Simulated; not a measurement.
# Molecular dynamics of Cs₃Th₂As₄O₁₆, charge -1

The input (input.yaml):

```yaml
accuracy: low
crystal:
  lattice:
    - [-3.733455, 3.733455, 9.497781]
    - [3.733455, -3.733455, 9.497781]
    - [3.733455, 3.733455, -9.497781]
  atoms:
    - { symbol: Cs, position: [0.375, 0.625, 0.75] }
    - { symbol: Cs, position: [0.375, 0.125, 0.75] }
    - { symbol: Cs, position: [0.375, 0.625, 0.25] }
    - { symbol: Th, position: [0.0, 0.0, 0.0] }
    - { symbol: Th, position: [0.75, 0.25, 0.5] }
    - { symbol: As, position: [0.17498, 0.17498, 0.0] }
    - { symbol: As, position: [0.92498, 0.42498, 0.5] }
    - { symbol: As, position: [0.57502, 0.07502, 0.5] }
    - { symbol: As, position: [0.82502, 0.82502, 0.0] }
    - { symbol: O, position: [0.4119, 0.2293, 0.1826] }
    - { symbol: O, position: [0.9793, 0.2967, 0.3174] }
    - { symbol: O, position: [0.0467, 0.2293, 0.8174] }
    - { symbol: O, position: [0.9793, 0.6619, 0.6826] }
    - { symbol: O, position: [0.3381, 0.0207, 0.3174] }
    - { symbol: O, position: [0.7707, 0.5881, 0.8174] }
    - { symbol: O, position: [0.7033, 0.0207, 0.6826] }
    - { symbol: O, position: [0.7707, 0.9533, 0.1826] }
    - { symbol: O, position: [0.117, 0.9401, 0.8231] }
    - { symbol: O, position: [0.6901, 0.367, 0.3231] }
    - { symbol: O, position: [0.117, 0.2939, 0.1769] }
    - { symbol: O, position: [0.0439, 0.367, 0.6769] }
    - { symbol: O, position: [0.633, 0.9561, 0.3231] }
    - { symbol: O, position: [0.0599, 0.883, 0.1769] }
    - { symbol: O, position: [0.633, 0.3099, 0.6769] }
    - { symbol: O, position: [0.7061, 0.883, 0.8231] }
total_charge: -1
basis:
  ecutwfc: 420.0
kpoints:
  mp_grid: { grid: [1, 1, 2] }
hamiltonian:
  xc: pbe
  dispersion: d3bj
scf:
  occupations: { method: fermi_dirac, width: 0.05 }
  lower_state_search: "off"
md:
  timestep: 1
  n_steps: 110
  ensemble: nvt_langevin
  temperature: 1500.0
  initial_velocities: maxwell_boltzmann
  seed: 286522
  friction: 0.02
```

Run as:

```bash
$ dft run input.yaml --threads 1 --pin off --max-ram 3072MiB --backend cpu --events-out ev --progress --plain --runs-dir out
```

It starts from an unrelaxed structure (largest force component 1.24 eV/Å).

Output, in part (step lines):

```
md step     0: t =     0.00 fs  T =  1440.0 K  F+E_penalty+E_count = -71993.36346040 eV  E_kin = 4.653360 eV  (10 SCF iters)
md step     1: t =     1.00 fs  T =  1526.3 K  F+E_penalty+E_count = -71993.34141363 eV  E_kin = 4.932117 eV  (9 SCF iters)
md step     2: t =     2.00 fs  T =  1492.6 K  F+E_penalty+E_count = -71993.26479123 eV  E_kin = 4.823344 eV  (9 SCF iters)
md step     3: t =     3.00 fs  T =  1452.1 K  F+E_penalty+E_count = -71993.13772094 eV  E_kin = 4.692374 eV  (9 SCF iters)
md step     4: t =     4.00 fs  T =  1244.8 K  F+E_penalty+E_count = -71992.97677908 eV  E_kin = 4.022422 eV  (9 SCF iters)
md step     5: t =     5.00 fs  T =  1150.6 K  F+E_penalty+E_count = -71992.79641712 eV  E_kin = 3.718249 eV  (7 SCF iters)
md step     6: t =     6.00 fs  T =  1091.4 K  F+E_penalty+E_count = -71992.60959838 eV  E_kin = 3.526825 eV  (7 SCF iters)
md step     7: t =     7.00 fs  T =  1044.6 K  F+E_penalty+E_count = -71992.43201584 eV  E_kin = 3.375586 eV  (7 SCF iters)
[... lines left out ...]
md step   110: t =   110.00 fs  T =  1638.1 K  F+E_penalty+E_count = -71989.54687468 eV  E_kin = 5.293519 eV  (9 SCF iters)
```

The steps, from the saved trajectory:

```json
{"time (fs)": "0.0", "T (K)": "1440", "potential energy less start (eV)": "0.000"}
{"time (fs)": "3.0", "T (K)": "1452", "potential energy less start (eV)": "0.226"}
{"time (fs)": "6.0", "T (K)": "1091", "potential energy less start (eV)": "0.754"}
{"time (fs)": "9.0", "T (K)": "999", "potential energy less start (eV)": "1.247"}
{"time (fs)": "12.0", "T (K)": "902", "potential energy less start (eV)": "1.461"}
{"time (fs)": "15.0", "T (K)": "837", "potential energy less start (eV)": "1.562"}
{"time (fs)": "18.0", "T (K)": "736", "potential energy less start (eV)": "1.691"}
{"time (fs)": "21.0", "T (K)": "781", "potential energy less start (eV)": "1.888"}
{"time (fs)": "24.0", "T (K)": "823", "potential energy less start (eV)": "2.091"}
{"time (fs)": "27.0", "T (K)": "858", "potential energy less start (eV)": "2.296"}
{"time (fs)": "30.0", "T (K)": "972", "potential energy less start (eV)": "2.485"}
{"time (fs)": "33.0", "T (K)": "1100", "potential energy less start (eV)": "2.439"}
{"time (fs)": "36.0", "T (K)": "1247", "potential energy less start (eV)": "2.110"}
{"time (fs)": "39.0", "T (K)": "1511", "potential energy less start (eV)": "1.779"}
{"time (fs)": "42.0", "T (K)": "1419", "potential energy less start (eV)": "1.750"}
{"time (fs)": "45.0", "T (K)": "1327", "potential energy less start (eV)": "1.951"}
{"time (fs)": "48.0", "T (K)": "1240", "potential energy less start (eV)": "2.370"}
{"time (fs)": "51.0", "T (K)": "1095", "potential energy less start (eV)": "2.686"}
{"time (fs)": "54.0", "T (K)": "1098", "potential energy less start (eV)": "2.794"}
{"time (fs)": "57.0", "T (K)": "1025", "potential energy less start (eV)": "2.806"}
{"time (fs)": "60.0", "T (K)": "1039", "potential energy less start (eV)": "2.831"}
{"time (fs)": "63.0", "T (K)": "1170", "potential energy less start (eV)": "2.886"}
{"time (fs)": "66.0", "T (K)": "1084", "potential energy less start (eV)": "2.936"}
{"time (fs)": "69.0", "T (K)": "1097", "potential energy less start (eV)": "2.928"}
{"time (fs)": "72.0", "T (K)": "1272", "potential energy less start (eV)": "2.966"}
{"time (fs)": "75.0", "T (K)": "1365", "potential energy less start (eV)": "3.070"}
{"time (fs)": "78.0", "T (K)": "1358", "potential energy less start (eV)": "3.335"}
{"time (fs)": "81.0", "T (K)": "1202", "potential energy less start (eV)": "3.521"}
{"time (fs)": "84.0", "T (K)": "1106", "potential energy less start (eV)": "3.643"}
{"time (fs)": "87.0", "T (K)": "1152", "potential energy less start (eV)": "3.313"}
{"time (fs)": "90.0", "T (K)": "1433", "potential energy less start (eV)": "2.814"}
{"time (fs)": "93.0", "T (K)": "1498", "potential energy less start (eV)": "2.614"}
{"time (fs)": "96.0", "T (K)": "1460", "potential energy less start (eV)": "2.783"}
{"time (fs)": "99.0", "T (K)": "1417", "potential energy less start (eV)": "3.054"}
{"time (fs)": "102.0", "T (K)": "1443", "potential energy less start (eV)": "3.245"}
{"time (fs)": "105.0", "T (K)": "1529", "potential energy less start (eV)": "3.497"}
{"time (fs)": "108.0", "T (K)": "1430", "potential energy less start (eV)": "3.722"}
```

All steps were run. The mean temperature of the second half is 14 % below the set value. A run of 0.11 ps of so small a system gives no equilibrium averages. Limits of this set-up: coarse k mesh, low accuracy level, charged cell in a uniform background, uncorrected.

Mean squared displacements from the first frame to the last, about the centre of mass: Cs 0.10 Å², Th 0.03 Å², As 0.09 Å², O 0.22 Å².

Last frame:

```xyz
25
Lattice="-3.7335 3.7335 9.4978 3.7335 -3.7335 9.4978 3.7335 3.7335 -9.4978" Properties=species:S:1:pos:R:3
Cs 4.006 1.791 2.484
Cs 2.285 4.044 -2.488
Cs 2.043 -0.123 7.188
Th 0.032 -0.057 -0.065
Th 0.154 3.474 4.899
As 0.115 -0.078 3.325
As 0.076 3.694 8.378
As -0.286 3.388 1.478
As -0.015 0.169 15.776
O 0.315 1.332 4.352
O -1.613 3.393 8.863
O 4.100 2.169 -5.236
O 1.459 3.742 9.396
O -0.627 2.155 0.361
O 2.485 3.784 4.987
O -0.224 4.971 0.432
O 1.742 -0.096 15.213
O 5.992 -0.116 2.439
O 0.458 2.575 7.078
O 1.281 0.176 2.163
O 3.701 1.551 -1.809
O 2.437 -0.040 12.395
O 3.818 -2.186 7.104
O 1.322 3.319 2.173
O 3.240 2.575 7.266
```

Time of the run: 17 min on 1 thread of Arm Neoverse V1 (shared host), peak memory 0.94 GiB.
